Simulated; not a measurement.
The system is NaPdO3.

```
CELL_PARAMETERS angstrom
3.99115 0.00000 0.00000
0.00000 3.99115 0.00000
0.00000 0.00000 3.99115
ATOMIC_POSITIONS crystal
Pd 0.50000 0.50000 0.50000
Na 0.00000 0.00000 0.00000
O 0.00000 0.50000 0.50000
O 0.50000 0.00000 0.50000
O 0.50000 0.50000 0.00000
```

The cell comes from a database or a generator and needn't be the stable form of this composition.

- Program: an electronic-structure code
- Task: relaxation of cell and atoms
- Functional: r2SCAN
- Dispersion: D4
- Potentials or basis: built-in PAW
- Cutoff: 500 eV (not typed: the program's choice for these potentials)
- k mesh: 7 × 7 × 7
- Occupations: fermi-dirac, width 0.05 eV
- Spin: no spin polarisation

At the start: volume 12.72 Å³/atom.

Problem. How do energy, volume and symmetry change on relaxing?

Solution. It ends after 5 steps and the volume is 11.74 Å³/atom (-7.6 %); space group Pm-3m (No. 221, to 0.05 Å).

The path:
```
step  energy change (eV)  largest force (eV/Å)  volume (Å³)
   1              0.0000                0.0000        63.58
   2             -0.1367                0.0000        60.19
   3             -0.1528                0.0000        58.40
   4             -0.1533                0.0000        58.72
   5             -0.1494                0.0000        58.72
```

Final structure:
```yaml
crystal:
  lattice:
    - [3.88689, 0.00000, 0.00000]
    - [0.00000, 3.88689, 0.00000]
    - [0.00000, 0.00000, 3.88689]
  atoms:
    - { symbol: Pd, position: [0.50000, 0.50000, 0.50000] }
    - { symbol: Na, position: [0.00000, 0.00000, 0.00000] }
    - { symbol: O, position: [0.00000, 0.50000, 0.50000] }
    - { symbol: O, position: [0.50000, 0.00000, 0.50000] }
    - { symbol: O, position: [0.50000, 0.50000, 0.00000] }
```

Caveat: the plane-wave basis is chosen anew once the cell has moved, so the energies of steps on either side of that aren't comparable; an odd number of electrons without spin polarisation forces a metal; a magnetic or distorted state may lie lower; pairwise dispersion overbinds metals, which lowers pressure and volume; the PAW data sets come from PBE, with cores solved anew for the run's functional, which leaves a small shift of forces and pressure.

Time and hardware: the r2SCAN+D4 cell relaxation behind this (5 atoms in its input) took 16 s (wall time) on 2 threads of Arm Neoverse V2, with a peak memory of 0.47 GiB. Command: `dft run input.yaml --threads 2 --pin off --max-ram 5632MiB --backend cpu --events-out ev --progress --plain --runs-dir out`. The host was shared with other jobs. The program was a development build.
